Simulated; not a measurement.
# NiPt (R-3m): reference runs, part 2 of 3

### 3 Single point, PBE, collinear spin, ferromagnetic start (atoms moved at random, drawn with an rms of 0.05 Å)

Input file input.yaml:

```yaml
crystal:
  lattice:
    - [1.3535998424, 0.7815012334, 4.2296453483]
    - [-1.3535998424, 0.7815012334, 4.2296453483]
    - [0.0, -1.5630024668, 4.2296453483]
  atoms:
    - { symbol: Pt, position: [0.481807, 0.512407, 0.503153] }
    - { symbol: Ni, position: [0.013954, -0.00815, -0.010882], spin: 1.0 }
hamiltonian:
  xc: pbe
  pseudopotentials: { kind: paw }
magnetization:
  spin_polarized: true
kpoints:
  mp_grid: { grid: [11, 11, 11] }
scf:
  occupations: { method: fermi_dirac, width: 0.05 }
output:
  forces: true
  stress: true
  eigenvalues: true
  write_density: true
  write_potential: true
  elf: true
  volumetric_format: npy
```

Potentials or basis: built-in PAW.

The run is started by

```bash
dft run input.yaml --threads 2 --pin off --max-ram 5120MiB --backend cpu --events-out ev --progress --plain --runs-dir out
```

What it wrote:

```text
Warning: RAYON_NUM_THREADS=2 ignored (pool sized by the plan → 2); use --threads N
basis.fft_grid_basis auto: the FFT boxes are laid along the combinations [[1, -1, 0], [0, 1, 0], [0, -1, 1]] of the cell's own vectors, 2.707, 4.509 and 2.707 Å long. The dense box has 20×32×20 points. Along the cell's own vectors, as sized, it would have 32×32×32, 2.56 times as many. basis.fft_grid_basis: typed keeps the cell's own vectors: state it where this run's energies or levels are differenced outside the engine with another run's, or held beside a run that keeps those vectors. Those combinations have planes normal to reciprocal vector 3, as the cell's own vectors have. Each planar average written beside output.write_density, output.write_potential has a row for each plane of the box: 20. The volumetric files lie along those combinations, not along the cell's own vectors: a cube or XSF file states them, and fields.json those of NumPy files.
Engine: dft, x86_64-unknown-linux-gnu
Pseudopotentials: kind: paw
Pseudopotential: Pt, paw, valence charge 18, recommended cutoff 420 eV (normal), Pt.paw
Pseudopotential: Ni, paw, valence charge 18, recommended cutoff 420 eV (normal), Ni.paw
Functional definition: PBE
  parameter kappa = 0.804
  parameter beta = 0.06672455060314922
  exchange = pbe_x(kappa = kappa, mu = beta*pi^2/3)
  correlation = pbe_c(beta = beta)
Crystal: 2 atoms, lattice volume = 26.846 Å³
Basis set: ecut = 420 eV, 537 PW (Γ), FFT grids on a1−a2, a2, −a2+a3, exchange–correlation on 40×64×40 points (8 copies of the dense FFT grid, shifted against one another)
Bands: 23, of which v1, the nominal top of the filled ones, is band 18 counted from 1 (17 counted from 0)
Symmetry: 1 space group operations
Space group: P1 (ITA 1), of the structure as read, at distance tolerance 3.0e-5 Å
Magnetic group: BNS 1.1 (UNI 1), of the structure as read, at distance tolerance 3.0e-5 Å
k-points: 666 of 1331 (time reversal used)
Non-local potential: Pt, projectors of the file, l = 0: 3, l = 1: 2, l = 2: 2, l = 3: 1
Non-local potential: Ni, projectors of the file, l = 0: 3, l = 1: 2, l = 2: 3, l = 3: 1
PAW form: soft (Blöchl's): semilocal exchange-correlation on the pseudo side does not see the compensation charge
PAW one-centre angular grid: Pt, 590 points (default); XC on 64 Gauss nodes
PAW one-centre angular grid: Ni, 590 points (default); XC on 64 Gauss nodes
Initial density: superposition of atomic densities (chi_scale 0.1, normalization cell)
Starting moments: Σ|m| = 1 μB on 1 of 2 sites
Initial wavefunctions: pseudopotential atomic-orbital guess
Functional: x = pbe(κ = 0.804, μ = 0.2195149727645171), c = pbe(β = 0.06672455060314922)
SCF iter   1: F=—  HF=-18361.953514 eV  |F-HF|=—  |Δ(HF+E_count)|=         —  Δρ=9.83e-2 (↑5.74e-2 ↓9.83e-2)  dr2=7.56e0  dr2_m=4.99e-1  M=0.518 μB ∫|m|=0.548 μB  β_m=0.30  ethr=3.10e-3  ⟨swp⟩=5.5  Hψ=117141  notcnv=0
Mixer restart at iter 1: flushing history
preconditioner: auto → Kerker (q_TF=auto, 2.865 Å⁻¹)  [metal: Δε(μ)=0.001 eV  Ē_g=9.632 eV  σ=0.050 eV  W_gap=0.01  n_scr=14 (ndim 8)  ℏωp=32.1 eV  f_vac=0.000  D(μ)=3.53/eV (n_scr^D=60)]
spin=Collinear: Kerker preconditioning applied to the charge; magnetization (m = ρ↑ − ρ↓) channel mixes plain (no charge-response kernel on spin).
SCF iter   2: F=—  HF=-18362.460814 eV  |F-HF|=—  |Δ(HF+E_count)|=   5.07e-1  Δρ=4.50e-2 (↑2.72e-2 ↓4.50e-2)  dr2=2.24e0  dr2_m=4.65e-2  M=0.777 μB ∫|m|=0.820 μB  β_m=0.42  ethr=3.10e-3  ⟨swp⟩=2.8  Hψ=57687  notcnv=0  defer=306
SCF iter   3: F=—  HF=-18362.757312 eV  |F-HF|=—  |Δ(HF+E_count)|=   2.96e-1  Δρ=2.51e-2 (↑1.88e-2 ↓2.51e-2)  dr2=6.95e-1  dr2_m=8.70e-3  M=0.886 μB ∫|m|=0.948 μB  β_m=0.43  ethr=3.10e-3  ⟨swp⟩=2.1  Hψ=48713  notcnv=0  defer=318
SCF iter   4: F=—  HF=-18362.868847 eV  |F-HF|=—  |Δ(HF+E_count)|=   1.12e-1  Δρ=1.25e-2 (↑1.25e-2 ↓1.10e-2)  dr2=6.29e-2  dr2_m=2.14e-2  M=0.991 μB ∫|m|=1.070 μB  β_m=0.69  ethr=1.93e-3  ⟨swp⟩=2.2  Hψ=44939  notcnv=0  defer=319
SCF iter   5: F=—  HF=-18362.851539 eV  |F-HF|=—  |Δ(HF+E_count)|=   1.73e-2  Δρ=5.84e-3 (↑3.58e-3 ↓5.84e-3)  dr2=3.37e-3  dr2_m=4.68e-3  M=1.016 μB ∫|m|=1.117 μB  β_m=0.75  ethr=1.75e-4  ⟨swp⟩=2.5  Hψ=56940  notcnv=0  defer=334
SCF iter   6: F=—  HF=-18362.855378 eV  |F-HF|=—  |Δ(HF+E_count)|=   3.84e-3  Δρ=9.73e-3 (↑1.68e-3 ↓9.73e-3)  dr2=2.30e-2  dr2_m=4.49e-3  M=1.035 μB ∫|m|=1.145 μB  β_m=0.75  ethr=9.37e-6  ⟨swp⟩=2.5  Hψ=58350  notcnv=0  defer=339
SCF iter   7: F=—  HF=-18362.856469 eV  |F-HF|=—  |Δ(HF+E_count)|=   1.09e-3  Δρ=1.98e-3 (↑1.68e-3 ↓1.98e-3)  dr2=2.10e-4  dr2_m=7.81e-4  M=1.033 μB ∫|m|=1.143 μB  β_m=0.80  ethr=9.37e-6  ⟨swp⟩=2.0  Hψ=59820  notcnv=0  defer=351
SCF iter   8: F=—  HF=-18362.856494 eV  |F-HF|=—  |Δ(HF+E_count)|=   2.46e-5  Δρ=6.05e-4 (↑6.05e-4 ↓3.24e-4)  dr2=6.42e-5  dr2_m=2.77e-5  M=1.032 μB ∫|m|=1.143 μB  β_m=0.90  ethr=5.83e-7  ⟨swp⟩=2.3  Hψ=46296  notcnv=0  defer=345
SCF iter   9: F=—  HF=-18362.856490 eV  |F-HF|=—  |Δ(HF+E_count)|=   4.19e-6  Δρ=4.13e-4 (↑1.92e-4 ↓4.13e-4)  dr2=2.77e-5  dr2_m=2.05e-5  M=1.033 μB ∫|m|=1.145 μB  β_m=0.92  ethr=1.78e-7  ⟨swp⟩=2.6  Hψ=50453  notcnv=0  defer=345
SCF iter  10: F=—  HF=-18362.856491 eV  |F-HF|=—  |Δ(HF+E_count)|=   1.74e-6  Δρ=1.19e-4 (↑3.25e-5 ↓1.19e-4)  dr2=3.51e-6  dr2_m=1.14e-6  M=1.033 μB ∫|m|=1.145 μB  β_m=0.96  ethr=7.70e-8  ⟨swp⟩=1.5  Hψ=32293  notcnv=0  defer=345
SCF iter  11: F=—  HF=-18362.856491 eV  |F-HF|=—  |Δ(HF+E_count)|=   2.45e-7  Δρ=3.51e-5 (↑7.58e-6 ↓3.51e-5)  dr2=2.73e-7  dr2_m=9.85e-8  M=1.033 μB ∫|m|=1.145 μB  β_m=0.97  ethr=9.74e-9  ⟨swp⟩=1.7  Hψ=34389  notcnv=0  defer=345
SCF iter  12: F=—  HF=-18362.856491 eV  |F-HF|=—  |Δ(HF+E_count)|=   1.29e-8  Δρ=8.75e-6 (↑1.22e-6 ↓8.75e-6)  dr2=2.21e-8  dr2_m=4.08e-9  M=1.033 μB ∫|m|=1.145 μB  β_m=0.97  ethr=7.58e-10  ⟨swp⟩=1.5  Hψ=32848  notcnv=0  defer=345
SCF iter  13: F=-18362.856491 eV  HF=-18362.856491 eV  |F-HF|=1.17e-9  |Δ(HF+E_count)|=  6.98e-10  Δρ=1.64e-6 (↑6.28e-7 ↓1.64e-6)  dr2=1.35e-9  dr2_m=7.35e-11  M=1.033 μB ∫|m|=1.145 μB  ethr=6.14e-11  ⟨swp⟩=6.5  Hψ=171698  notcnv=0
SCF 1 converged in 13 iterations: F = -18362.856491 eV  dr2 = 1.35e-9
SCF converged after 13 iterations
Magnetization: 1.0327 μB (18.5164 up, 17.4836 down)
Absolute magnetization: 1.1460 μB (∫|ρ↑−ρ↓|, with the PAW one-centre terms)
Spin contamination: 0.0156 ħ² per cell (⟨S²⟩ above its minimum at these occupations)
Per-site moments (μB) at R_I (Å): [(0.24757778237485714, 1.062641286280666), (0.8326905111143709, 1.062641286280666)]
Free energy (F): -18362.856491 eV
Harris-Foulkes:  -18362.856491 eV  (|F-HF|=1.17e-9)
Internal energy: -18362.832881 eV  (E = F + TS)
E sigma→0 (E₀):  -18362.844686 eV
Entropy (-TS):   -0.023610 eV (-11.805 meV/atom)
Fermi energy:    20.422087 eV
--- Per-component energies (eV) ---
  E_band       = -424.984591
  E_kinetic    = 919.476256
  E_local      = -5087.201670  (includes V_loc(G=0)·N_el)
  E_nonlocal   = 838.223283
  E_hartree    = 2067.463699
  E_xc         = -346.370444
  E_vxc        = -411.905864  (∫ρ·V_xc dr)
  E_paw        = -11086.276363  (= ΣΔE_a)
  E_vpaw       = -818.506461  (= ΣTr[D̂ρ^β])
  E_aug_tail   = 0.000707  (compensation charges beyond the density's cutoff)
  E_ewald      = -5668.148348
  E_smearing   = -0.023610  (= −TS)
  E_closure    = 0.000000  (closes the sum)
  Σ components = -18362.856491   (vs F -18362.856491, Δ=0.00e0)
--- Forces (eV/Å), atoms counted from 1 ---
  atom   1  Pt     0.19864362     0.08658174    -0.11108210
  atom   2  Ni    -0.19864314    -0.08658152     0.11108099
  max |Σ_I F_I| component: 1.11e-6 eV/Å
--- Stress (GPa, compression-positive) ---
        2.741035       0.060078      -0.258202
        0.060078       2.680558      -0.198736
       -0.258202      -0.198735       3.133198
  P = ⅓ Tr σ = 2.8516 GPa (28.516 kbar)
--- Band table (eV; the first three rows and the last of 1332) ---
  k-point 0 ↑: bands = ["-83.1161", "-78.2992", "-43.5871", "-43.4326", "-43.4312", "-32.4941", "-32.3271", "-32.3269", "10.6797", "14.0154", "16.5035", "16.5075", "17.7104", "17.7151", "18.0020", "19.0668", "19.0715", "20.0415", "20.0511", "20.4160", "26.7055", "35.7396", "38.9264"]
  k-point 1 ↑: bands = ["-83.1155", "-78.2967", "-43.5864", "-43.4375", "-43.4326", "-32.4896", "-32.3649", "-32.3361", "10.9905", "14.2197", "16.3398", "16.7291", "17.4913", "17.7625", "18.0568", "18.9035", "18.9985", "19.1011", "19.9658", "21.8675", "26.7809", "36.1190", "37.9065"]
  k-point 2 ↑: bands = ["-83.1141", "-78.2900", "-43.5845", "-43.4510", "-43.4361", "-32.4774", "-32.4656", "-32.3608", "11.8537", "14.7268", "16.0343", "16.8080", "17.3218", "17.9089", "18.0993", "18.2590", "18.8505", "19.2114", "19.7618", "23.4642", "27.1704", "34.2224", "37.3301"]
  k-point 665 ↓: bands = ["-82.0821", "-78.1193", "-42.5672", "-42.4997", "-42.4512", "-32.6206", "-32.2752", "-32.2186", "13.7438", "14.9492", "16.8475", "17.3974", "18.1892", "18.3161", "18.7974", "19.6134", "20.4427", "20.7937", "21.8259", "24.4352", "26.3831", "30.9464", "33.0080"]
```

rho_z.tsv:

```text
# z_ang	rho[e/angstrom^3]	rho_spin[e/angstrom^3]
# format = dft-planar-average/11
# lattice	1.353599842	0.781501233	4.229645348
# lattice	-1.353599842	0.781501233	4.229645348
# lattice	0.000000000	-1.563002467	4.229645348
# sites	2
# site	78	-0.041420155	-0.009449913	6.333331366
# site	28	0.029919971	0.021544426	-0.021478139
0.000000	2.269306e0	1.040609e-1
0.225460	1.990419e0	9.125671e-2
0.450920	1.511233e0	6.659169e-2
0.676380	1.093850e0	4.160992e-2
0.901840	8.740076e-1	2.497744e-2
1.127300	8.478543e-1	1.705388e-2
[... 12 lines left out ...]
4.058279	1.749712e0	7.864943e-2
4.283739	2.161235e0	9.905692e-2
```

Wall time 90 s (2 threads of Intel Xeon at 2.70GHz, shared host); peak memory 1 GiB.

What came out:

```yaml
Free_energy: -18362.8565 eV
Pressure: 2.9 GPa
Largest_force: 0.244 eV/Å
Band_gap_on_the_k_mesh: none (metal or under the smearing width)
Net_moment: 1.03 μB per cell
Absolute_moment: 1.15 μB per cell
Site_moments: Pt +0.25; Ni +0.83 μB
```

Forces on the atoms (eV/Å):
```
Pt   0.199  0.087 -0.111
Ni  -0.199 -0.087  0.111
```

Stress tensor (GPa, compression positive):
```
 2.74  0.06 -0.26
 0.06  2.68 -0.20
-0.26 -0.20  3.13
```

Spin-orbit coupling is left out, which matters for the levels of Pt.

(Part 2 of 3 ends here.)
